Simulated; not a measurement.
# Cd: biaxial against axial strain

The task, for Cd: map the energy over biaxial and axial strain.

Method: DFT LDA, scalar-relativistic, plane waves, PAW.

## (1) The structure to begin with

The structure is cubic, space group Fm-3m (No. 225). Conventional cell: a = 4.436 Å, b = 4.436 Å, c = 4.436 Å, α = 90.00°, β = 90.00°, γ = 90.00°. Around Cd (site symmetry m-3m) lie 12 Cd at 3.14 Å.

Structure file:

```
CELL_PARAMETERS angstrom
0.00000 2.21815 2.21815
2.21815 0.00000 2.21815
2.21815 2.21815 0.00000
ATOMIC_POSITIONS crystal
Cd 0.00000 0.00000 0.00000
```

It goes back to an entry of the Materials Project, which need not be the stable form.

No relaxation comes first: the listed cell is the starting point.

## (2) Zero of energy

Reference values: F = -8117.8384 eV; pressure -4.81 GPa; largest force 0.000 eV/Å; gap on the mesh none (metal). It was computed beforehand with the settings of the runs below.

## (3) The scan: biaxial against axial strain

The cell is strained by p along both x and y and by q along z, with fractional coordinates fixed.

## (4) At p = -0.050, q = -0.050

The input, input.yaml:

```yaml
crystal:
  lattice:
    - [0.0, 2.1072422625, 2.1072422625]
    - [2.1072422625, 0.0, 2.1072422625]
    - [2.1072422625, 2.1072422625, 0.0]
  atoms:
    - { symbol: Cd, position: [0.0, 0.0, 0.0] }
basis:
  ecutwfc: 420
kpoints:
  mp_grid: { grid: [18, 18, 18] }
hamiltonian:
  xc: lda
scf:
  occupations: { method: gaussian, width: 0.15 }
output:
  forces: true
  stress: true
  eigenvalues: true
```

The log of the run:

```text
Warning: RAYON_NUM_THREADS=1 ignored (pool sized by the plan → 1); use --threads N
Engine: dft, aarch64-unknown-linux-gnu
Pseudopotentials: kind: paw
Pseudopotential: Cd, paw, valence charge 20, recommended cutoff 420 eV (normal), Cd.paw
Functional definition: SPW92
  exchange = slater_x
  correlation = pw_c
Crystal: 1 atoms, lattice volume = 18.714 Å³
Basis set: ecut = 420 eV, 339 PW (Γ)
Bands: 14, of which v1, the nominal top of the filled ones, is band 10 counted from 1 (9 counted from 0)
Symmetry: 48 space group operations
Space group: Fm-3m (ITA 225), of the structure as read, at distance tolerance 2.7e-5 Å
k-points: 195 of 5832
Non-local potential: Cd, projectors of the file, l = 0: 3, l = 1: 2, l = 2: 2, l = 3: 1
PAW form: soft (Blöchl's): semilocal exchange-correlation on the pseudo side does not see the compensation charge
PAW frozen core: Cd, regenerated for the run's functional, and the local potential with it (the file was generated under x = pbe(κ = 0.804, μ = 0.2195149727645171), c = pbe(β = 0.06672455060314922))
PAW one-centre angular grid: Cd, 590 points (default); XC on 64 Gauss nodes
Initial density: superposition of atomic densities (neutral atoms: chi_scale 0, normalization atom), corrected by the library's trained network
Initial wavefunctions: pseudopotential atomic-orbital guess
Functional: x = slater, c = lda
SCF iter   1: F=—  HF=-8117.855906 eV  |F-HF|=—  |Δ(HF+E_count)|=         —  Δρ=1.06e-2  dr2=1.42e-2  ethr=1.77e-3  ⟨swp⟩=4.9  Hψ=13352  notcnv=0
preconditioner: auto → none  [metal: Δε(μ)=0.019 eV  Ē_g=17.420 eV  σ=0.150 eV  W_gap=0.07  n_scr=8 (ndim 8)  ℏωp=29.7 eV  f_vac=0.000  D(μ)=0.32/eV (n_scr^D=0)  sad-step TF]
SCF iter   2: F=—  HF=-8117.851331 eV  |F-HF|=—  |Δ(HF+E_count)|=   4.58e-3  Δρ=3.38e-3  dr2=1.23e-3  ethr=7.08e-5  ⟨swp⟩=2.4  Hψ=5931  notcnv=0
SCF iter   3: F=—  HF=-8117.850976 eV  |F-HF|=—  |Δ(HF+E_count)|=   3.55e-4  Δρ=8.79e-4  dr2=3.21e-5  ethr=6.14e-6  ⟨swp⟩=2.0  Hψ=3663  notcnv=0
SCF iter   4: F=—  HF=-8117.851001 eV  |F-HF|=—  |Δ(HF+E_count)|=   2.46e-5  Δρ=6.27e-5  dr2=2.03e-7  ethr=1.60e-7  ⟨swp⟩=2.8  Hψ=5073  notcnv=0
iter 5 did not close the SCF: its close was put off for the readings that it lacked (scf_convergence_deferred on its scf_iter line)
SCF iter   5: F=-8117.851001 eV  HF=-8117.851001 eV  |F-HF|=4.27e-9  |Δ(HF+E_count)|=   1.81e-7  Δρ=7.35e-6  dr2=5.50e-9  ethr=1.01e-9  ⟨swp⟩=2.2  Hψ=3685  notcnv=0
SCF iter   6: F=-8117.851001 eV  HF=-8117.851001 eV  |F-HF|=0.00e0  |Δ(HF+E_count)|=   1.55e-9  Δρ=1.72e-7  dr2=2.80e-12  ethr=2.75e-11  ⟨swp⟩=1.4  Hψ=8891  notcnv=0
SCF 1 converged in 6 iterations: F = -8117.851001 eV  dr2 = 2.80e-12
SCF converged after 6 iterations
Free energy (F): -8117.851001 eV
Harris-Foulkes:  -8117.851001 eV  (|F-HF|=0.00e0)
Internal energy: -8117.847477 eV  (E = F + TS)
E sigma→0 (E₀):  -8117.849239 eV
Entropy (-TS):   -0.003524 eV (-3.524 meV/atom)
Fermi energy:    17.131165 eV
--- Per-component energies (eV) ---
  E_band       = -348.091037
  E_kinetic    = 506.678339
  E_local      = -2685.564025  (includes V_loc(G=0)·N_el)
  E_nonlocal   = 39.241342
  E_hartree    = 1276.835086
  E_xc         = -177.017499
  E_vxc        = -223.348434  (∫ρ·V_xc dr)
  E_paw        = -3945.764126  (= ΣΔE_a)
  E_vpaw       = -538.768551  (= ΣTr[D̂ρ^β])
  E_aug_tail   = 0.000012  (compensation charges beyond the density's cutoff)
  E_ewald      = -3133.023175
  E_core_change = 0.766569  (= ΣΔE_core)
  E_smearing   = -0.003524  (= −TS)
  E_closure    = 0.000000  (closes the sum)
  Σ components = -8117.851001   (vs F -8117.851001, Δ=0.00e0)
--- Forces (eV/Å), atoms counted from 1 ---
  atom   1  Cd    -0.00000000     0.00000000    -0.00000000
  max |Σ_I F_I| component: 3.08e-32 eV/Å
--- Stress (GPa, compression-positive) ---
        5.277644       0.000000      -0.000000
        0.000000       5.277644      -0.000000
        0.000000      -0.000000       5.277644
  P = ⅓ Tr σ = 5.2776 GPa (52.776 kbar)
--- Band table (eV; the first three rows and the last of 195) ---
  k-point 0: bands = ["-85.8837", "-46.9781", "-46.9781", "-46.9781", "7.1108", "7.6200", "7.6200", "7.6200", "8.2605", "8.2605", "30.6960", "33.0478", "33.0478", "33.0478"]
  k-point 1: bands = ["-85.8835", "-46.9802", "-46.9784", "-46.9784", "7.1963", "7.6129", "7.6380", "7.6380", "8.2553", "8.2553", "30.5837", "32.1748", "32.9943", "32.9943"]
  k-point 2: bands = ["-85.8830", "-46.9863", "-46.9794", "-46.9794", "7.3631", "7.6836", "7.6847", "7.6847", "8.2465", "8.2465", "29.4707", "31.3780", "32.8381", "32.8381"]
  k-point 194: bands = ["-85.8755", "-47.0286", "-47.0218", "-47.0058", "7.2233", "7.4107", "7.7664", "8.3463", "8.9094", "18.7285", "19.6898", "19.9800", "21.4194", "34.9435"]
```

Wall time 2.1 s (1 thread of an Arm CPU, shared host); peak memory 0.3 GiB.

## (5) Point p = -0.050, q = 0.000

input.yaml, as its differences from that of step 4:

```diff
@@ -2,4 +2,4 @@
   lattice:
-    - [0.0, 2.1072422625, 2.1072422625]
-    - [2.1072422625, 0.0, 2.1072422625]
+    - [0.0, 2.1072422625, 2.21814975]
+    - [2.1072422625, 0.0, 2.21814975]
     - [2.1072422625, 2.1072422625, 0.0]
```

The log of the run:

```text
Warning: RAYON_NUM_THREADS=1 ignored (pool sized by the plan → 1); use --threads N
[... 6 set-up lines as earlier in the session ...]
Crystal: 1 atoms, lattice volume = 19.699 Å³
Basis set: ecut = 420 eV, 371 PW (Γ)
Bands: 14, of which v1, the nominal top of the filled ones, is band 10 counted from 1 (9 counted from 0)
Symmetry: 16 space group operations
Space group: I4/mmm (ITA 139), of the structure as read, at distance tolerance 2.7e-5 Å
k-points: 480 of 5832
[... 7 set-up lines as earlier in the session ...]
SCF iter   1: F=—  HF=-8117.867983 eV  |F-HF|=—  |Δ(HF+E_count)|=         —  Δρ=1.03e-2  dr2=1.41e-2  ethr=1.77e-3  ⟨swp⟩=4.9  Hψ=32847  notcnv=0
preconditioner: auto → none  [metal: Δε(μ)=0.021 eV  Ē_g=16.997 eV  σ=0.150 eV  W_gap=0.08  n_scr=8 (ndim 8)  ℏωp=29.0 eV  f_vac=0.000  D(μ)=0.38/eV (n_scr^D=0)  sad-step TF]
SCF iter   2: F=—  HF=-8117.863490 eV  |F-HF|=—  |Δ(HF+E_count)|=   4.49e-3  Δρ=3.32e-3  dr2=1.21e-3  ethr=7.05e-5  ⟨swp⟩=2.3  Hψ=14590  notcnv=0
SCF iter   3: F=—  HF=-8117.863149 eV  |F-HF|=—  |Δ(HF+E_count)|=   3.40e-4  Δρ=8.71e-4  dr2=3.23e-5  ethr=6.04e-6  ⟨swp⟩=2.0  Hψ=9000  notcnv=0
SCF iter   4: F=—  HF=-8117.863173 eV  |F-HF|=—  |Δ(HF+E_count)|=   2.34e-5  Δρ=5.97e-5  dr2=2.00e-7  ethr=1.62e-7  ⟨swp⟩=2.9  Hψ=12676  notcnv=0
iter 5 did not close the SCF: its close was put off for the readings that it lacked (scf_convergence_deferred on its scf_iter line)
SCF iter   5: F=-8117.863173 eV  HF=-8117.863173 eV  |F-HF|=2.92e-9  |Δ(HF+E_count)|=   1.55e-7  Δρ=6.00e-6  dr2=4.09e-9  ethr=9.98e-10  ⟨swp⟩=2.1  Hψ=10339  notcnv=0
SCF iter   6: F=-8117.863173 eV  HF=-8117.863173 eV  |F-HF|=1.82e-12  |Δ(HF+E_count)|=   1.01e-9  Δρ=1.83e-7  dr2=4.88e-12  ethr=2.05e-11  ⟨swp⟩=1.5  Hψ=21231  notcnv=0
SCF 1 converged in 6 iterations: F = -8117.863173 eV  dr2 = 4.88e-12
SCF converged after 6 iterations
Free energy (F): -8117.863173 eV
Harris-Foulkes:  -8117.863173 eV  (|F-HF|=1.82e-12)
Internal energy: -8117.858885 eV  (E = F + TS)
E sigma→0 (E₀):  -8117.861029 eV
Entropy (-TS):   -0.004288 eV (-4.288 meV/atom)
Fermi energy:    16.043694 eV
--- Per-component energies (eV) ---
  E_band       = -367.209325
  E_kinetic    = 506.079159
  E_local      = -2772.811351  (includes V_loc(G=0)·N_el)
  E_nonlocal   = 39.337529
  E_hartree    = 1311.049402
  E_xc         = -176.582101
  E_vxc        = -222.777253  (∫ρ·V_xc dr)
  E_paw        = -3945.953385  (= ΣΔE_a)
  E_vpaw       = -539.136384  (= ΣTr[D̂ρ^β])
  E_aug_tail   = 0.000011  (compensation charges beyond the density's cutoff)
  E_ewald      = -3079.744716
  E_core_change = 0.766569  (= ΣΔE_core)
  E_smearing   = -0.004288  (= −TS)
  E_closure    = -0.000000  (closes the sum)
  Σ components = -8117.863173   (vs F -8117.863173, Δ=0.00e0)
--- Forces (eV/Å), atoms counted from 1 ---
  atom   1  Cd     0.00000000     0.00000000     0.00000000
  max |Σ_I F_I| component: 7.40e-32 eV/Å
--- Stress (GPa, compression-positive) ---
        2.015135       0.000000       0.000000
        0.000000       2.015135       0.000000
        0.000000       0.000000      -0.907345
  P = ⅓ Tr σ = 1.0410 GPa (10.410 kbar)
--- Band table (eV; the first three rows and the last of 480) ---
  k-point 0: bands = ["-86.8542", "-47.9552", "-47.9552", "-47.9539", "6.4377", "6.5573", "6.7727", "6.7727", "7.1692", "7.3688", "29.5622", "31.4815", "31.5747", "31.5747"]
  k-point 1: bands = ["-86.8540", "-47.9567", "-47.9553", "-47.9544", "6.5109", "6.5772", "6.7724", "6.7883", "7.1677", "7.3617", "29.4076", "30.6990", "31.4339", "31.5161"]
  k-point 2: bands = ["-86.8536", "-47.9615", "-47.9559", "-47.9555", "6.5327", "6.7156", "6.8301", "6.8845", "7.1709", "7.3453", "28.0896", "30.0966", "31.2167", "31.3563"]
  k-point 479: bands = ["-86.8488", "-48.0040", "-47.9734", "-47.9734", "5.8566", "5.9508", "7.7213", "7.8452", "7.8452", "14.4944", "17.0260", "23.5864", "23.5864", "28.5164"]
```

Wall time 4.9 s (1 thread of an Arm CPU, shared host); peak memory 0.38 GiB.

## (6) Point p = -0.050, q = 0.050

input.yaml, as its differences from that of step 5:

```diff
@@ -2,4 +2,4 @@
   lattice:
-    - [0.0, 2.1072422625, 2.21814975]
-    - [2.1072422625, 0.0, 2.21814975]
+    - [0.0, 2.1072422625, 2.3290572375]
+    - [2.1072422625, 0.0, 2.3290572375]
     - [2.1072422625, 2.1072422625, 0.0]
```

The log of the run:

```text
[... 27 lines left out ...]
SCF 1 converged in 6 iterations: F = -8117.844517 eV  dr2 = 3.04e-9
SCF converged after 6 iterations
Free energy (F): -8117.844517 eV
Harris-Foulkes:  -8117.844517 eV  (|F-HF|=3.97e-10)
Internal energy: -8117.840153 eV  (E = F + TS)
E sigma→0 (E₀):  -8117.842335 eV
Entropy (-TS):   -0.004364 eV (-4.364 meV/atom)
Fermi energy:    15.072214 eV
--- Per-component energies (eV) ---
  E_band       = -384.632317
  E_kinetic    = 505.607578
  E_local      = -2855.827472  (includes V_loc(G=0)·N_el)
  E_nonlocal   = 39.426763
  E_hartree    = 1343.957158
  E_xc         = -176.202143
  E_vxc        = -222.278911  (∫ρ·V_xc dr)
  E_paw        = -3946.130099  (= ΣΔE_a)
  E_vpaw       = -539.475205  (= ΣTr[D̂ρ^β])
  E_aug_tail   = 0.000010  (compensation charges beyond the density's cutoff)
  E_ewald      = -3029.438517
  E_core_change = 0.766569  (= ΣΔE_core)
  E_smearing   = -0.004364  (= −TS)
  E_closure    = -0.000000  (closes the sum)
  Σ components = -8117.844517   (vs F -8117.844517, Δ=0.00e0)
--- Forces (eV/Å), atoms counted from 1 ---
  atom   1  Cd    -0.00000000     0.00000000     0.00000000
  max |Σ_I F_I| component: 1.97e-31 eV/Å
--- Stress (GPa, compression-positive) ---
       -0.371366       0.000000       0.000000
        0.000000      -0.371366       0.000000
        0.000000       0.000000      -4.883774
  P = ⅓ Tr σ = -1.8755 GPa (-18.755 kbar)
--- Band table (eV; the first three rows and the last of 480) ---
  k-point 0: bands = ["-87.7386", "-48.8449", "-48.8449", "-48.8417", "5.5985", "5.8291", "5.9973", "5.9973", "6.1846", "6.5405", "28.5809", "30.1693", "30.1914", "30.1914"]
  k-point 1: bands = ["-87.7385", "-48.8462", "-48.8450", "-48.8421", "5.6098", "5.9061", "5.9974", "6.0108", "6.1875", "6.5320", "28.3673", "29.3864", "30.0754", "30.1382"]
  k-point 2: bands = ["-87.7381", "-48.8502", "-48.8453", "-48.8431", "5.6261", "5.9398", "6.0473", "6.1651", "6.2448", "6.5101", "26.8507", "28.9318", "29.8240", "29.9987"]
  k-point 479: bands = ["-87.7351", "-48.8788", "-48.8568", "-48.8568", "5.0576", "5.1945", "6.7935", "6.8793", "6.8793", "13.2842", "15.1749", "22.9768", "22.9768", "27.6512"]
```

Run time: 4.8 s. Hardware: 1 thread of an Arm CPU, shared host; peak memory 0.38 GiB.

## (7) Point p = 0.000, q = -0.050

input.yaml, as its differences from that of step 6:

```diff
@@ -2,5 +2,5 @@
   lattice:
-    - [0.0, 2.1072422625, 2.3290572375]
-    - [2.1072422625, 0.0, 2.3290572375]
-    - [2.1072422625, 2.1072422625, 0.0]
+    - [0.0, 2.21814975, 2.1072422625]
+    - [2.21814975, 0.0, 2.1072422625]
+    - [2.21814975, 2.21814975, 0.0]
   atoms:
```

The log of the run:

```text
Warning: RAYON_NUM_THREADS=1 ignored (pool sized by the plan → 1); use --threads N
[... 6 set-up lines as earlier in the session ...]
Crystal: 1 atoms, lattice volume = 20.736 Å³
Basis set: ecut = 420 eV, 395 PW (Γ)
Bands: 14, of which v1, the nominal top of the filled ones, is band 10 counted from 1 (9 counted from 0)
[... 2 set-up lines as earlier in the session ...]
k-points: 480 of 5832
[... 7 set-up lines as earlier in the session ...]
SCF iter   1: F=—  HF=-8117.864959 eV  |F-HF|=—  |Δ(HF+E_count)|=         —  Δρ=1.00e-2  dr2=1.41e-2  ethr=1.77e-3  ⟨swp⟩=4.9  Hψ=33071  notcnv=0
preconditioner: auto → none  [metal: Δε(μ)=0.010 eV  Ē_g=16.588 eV  σ=0.150 eV  W_gap=0.04  n_scr=8 (ndim 8)  ℏωp=28.2 eV  f_vac=0.000  D(μ)=0.32/eV (n_scr^D=0)  sad-step TF]
SCF iter   2: F=—  HF=-8117.860558 eV  |F-HF|=—  |Δ(HF+E_count)|=   4.40e-3  Δρ=3.22e-3  dr2=1.19e-3  ethr=7.06e-5  ⟨swp⟩=2.3  Hψ=14649  notcnv=0
SCF iter   3: F=—  HF=-8117.860225 eV  |F-HF|=—  |Δ(HF+E_count)|=   3.33e-4  Δρ=8.57e-4  dr2=3.24e-5  ethr=5.97e-6  ⟨swp⟩=2.0  Hψ=8999  notcnv=0
SCF iter   4: F=—  HF=-8117.860210 eV  |F-HF|=—  |Δ(HF+E_count)|=   1.48e-5  Δρ=5.74e-5  dr2=2.03e-7  ethr=1.62e-7  ⟨swp⟩=2.9  Hψ=12782  notcnv=0
iter 5 did not close the SCF: its close was put off for the readings that it lacked (scf_convergence_deferred on its scf_iter line)
SCF iter   5: F=-8117.860210 eV  HF=-8117.860210 eV  |F-HF|=2.51e-9  |Δ(HF+E_count)|=   1.47e-7  Δρ=5.50e-6  dr2=3.57e-9  ethr=1.01e-9  ⟨swp⟩=2.1  Hψ=10479  notcnv=0
SCF iter   6: F=-8117.860210 eV  HF=-8117.860210 eV  |F-HF|=2.73e-12  |Δ(HF+E_count)|=  8.23e-10  Δρ=1.48e-7  dr2=3.47e-12  ethr=1.79e-11  ⟨swp⟩=1.3  Hψ=21462  notcnv=0
SCF 1 converged in 6 iterations: F = -8117.860210 eV  dr2 = 3.47e-12
SCF converged after 6 iterations
Free energy (F): -8117.860210 eV
Harris-Foulkes:  -8117.860210 eV  (|F-HF|=2.73e-12)
Internal energy: -8117.856557 eV  (E = F + TS)
E sigma→0 (E₀):  -8117.858384 eV
Entropy (-TS):   -0.003653 eV (-3.653 meV/atom)
Fermi energy:    14.965944 eV
--- Per-component energies (eV) ---
  E_band       = -385.450755
  E_kinetic    = 505.533121
  E_local      = -2858.651529  (includes V_loc(G=0)·N_el)
  E_nonlocal   = 39.435665
  E_hartree    = 1344.977928
  E_xc         = -176.168822
  E_vxc        = -222.235258  (∫ρ·V_xc dr)
  E_paw        = -3946.137754  (= ΣΔE_a)
  E_vpaw       = -539.488758  (= ΣTr[D̂ρ^β])
  E_aug_tail   = 0.000010  (compensation charges beyond the density's cutoff)
  E_ewald      = -3027.611745
  E_core_change = 0.766569  (= ΣΔE_core)
  E_smearing   = -0.003653  (= −TS)
  E_closure    = -0.000000  (closes the sum)
  Σ components = -8117.860210   (vs F -8117.860210, Δ=0.00e0)
--- Forces (eV/Å), atoms counted from 1 ---
  atom   1  Cd     0.00000000     0.00000000    -0.00000000
  max |Σ_I F_I| component: 9.86e-32 eV/Å
--- Stress (GPa, compression-positive) ---
       -2.855350       0.000000       0.000000
        0.000000      -2.855350       0.000000
        0.000000       0.000000      -1.326548
  P = ⅓ Tr σ = -2.3457 GPa (-23.457 kbar)
--- Band table (eV; the first three rows and the last of 480) ---
  k-point 0: bands = ["-87.7799", "-48.8875", "-48.8850", "-48.8850", "5.7599", "5.7599", "5.8029", "5.9384", "6.2442", "6.4113", "28.4346", "30.0477", "30.0477", "30.1051"]
  k-point 1: bands = ["-87.7798", "-48.8883", "-48.8857", "-48.8853", "5.7547", "5.7749", "5.8869", "5.9480", "6.2428", "6.4053", "28.2274", "29.2654", "29.9526", "30.0146"]
  k-point 2: bands = ["-87.7795", "-48.8916", "-48.8868", "-48.8861", "5.7210", "5.8126", "5.9531", "6.1780", "6.2449", "6.3919", "26.7247", "28.8548", "29.6926", "29.8362"]
  k-point 479: bands = ["-87.7746", "-48.9318", "-48.9060", "-48.9060", "5.1157", "5.1551", "6.7303", "6.8694", "6.8694", "14.5429", "17.2985", "21.2507", "21.2507", "25.9861"]
```

Wall time 4.9 s (1 thread of an Arm CPU, shared host); peak memory 0.38 GiB.

## (8) At p = 0.000, q = 0.050

input.yaml, as its differences from that of step 7:

```diff
@@ -2,4 +2,4 @@
   lattice:
-    - [0.0, 2.21814975, 2.1072422625]
-    - [2.21814975, 0.0, 2.1072422625]
+    - [0.0, 2.21814975, 2.3290572375]
+    - [2.21814975, 0.0, 2.3290572375]
     - [2.21814975, 2.21814975, 0.0]
```

The log of the run:

```text
[... 28 lines left out ...]
SCF 1 converged in 6 iterations: F = -8117.796646 eV  dr2 = 6.16e-12
SCF converged after 6 iterations
Free energy (F): -8117.796646 eV
Harris-Foulkes:  -8117.796646 eV  (|F-HF|=7.28e-12)
Internal energy: -8117.792434 eV  (E = F + TS)
E sigma→0 (E₀):  -8117.794540 eV
Entropy (-TS):   -0.004212 eV (-4.212 meV/atom)
Fermi energy:    13.062454 eV
--- Per-component energies (eV) ---
  E_band       = -418.608039
  E_kinetic    = 504.735474
  E_local      = -3023.989705  (includes V_loc(G=0)·N_el)
  E_nonlocal   = 39.616316
  E_hartree    = 1411.245823
  E_xc         = -175.459150
  E_vxc        = -221.304773  (∫ρ·V_xc dr)
  E_paw        = -3946.491205  (= ΣΔE_a)
  E_vpaw       = -540.156839  (= ΣTr[D̂ρ^β])
  E_aug_tail   = 0.000010  (compensation charges beyond the density's cutoff)
  E_ewald      = -2928.216566
  E_core_change = 0.766569  (= ΣΔE_core)
  E_smearing   = -0.004212  (= −TS)
  E_closure    = 0.000000  (closes the sum)
  Σ components = -8117.796646   (vs F -8117.796646, Δ=0.00e0)
--- Forces (eV/Å), atoms counted from 1 ---
  atom   1  Cd    -0.00000000     0.00000000     0.00000000
  max |Σ_I F_I| component: 9.86e-32 eV/Å
--- Stress (GPa, compression-positive) ---
       -5.858588      -0.000000       0.000000
       -0.000000      -5.858588       0.000000
        0.000000       0.000000      -7.337615
  P = ⅓ Tr σ = -6.3516 GPa (-63.516 kbar)
--- Band table (eV; the first three rows and the last of 480) ---
  k-point 0: bands = ["-89.4613", "-50.5758", "-50.5758", "-50.5745", "4.1078", "4.2612", "4.2612", "4.5494", "4.6676", "4.6898", "26.3404", "27.2699", "27.2699", "27.3459"]
  k-point 1: bands = ["-89.4612", "-50.5766", "-50.5759", "-50.5747", "4.1153", "4.2587", "4.2728", "4.5493", "4.6851", "4.7445", "25.9494", "26.6748", "27.1870", "27.2044"]
  k-point 2: bands = ["-89.4610", "-50.5789", "-50.5762", "-50.5754", "4.1224", "4.2516", "4.3036", "4.5526", "4.6743", "4.9874", "24.1812", "26.5464", "26.9243", "26.9749"]
  k-point 479: bands = ["-89.4590", "-50.5997", "-50.5852", "-50.5852", "3.6035", "3.7063", "4.9502", "5.0438", "5.0438", "12.0554", "13.6125", "20.1037", "20.1037", "24.4264"]
```

It took 5.1 s on 1 thread of an Arm CPU, shared host; peak memory 0.39 GiB.

[end of part 1 of 2]
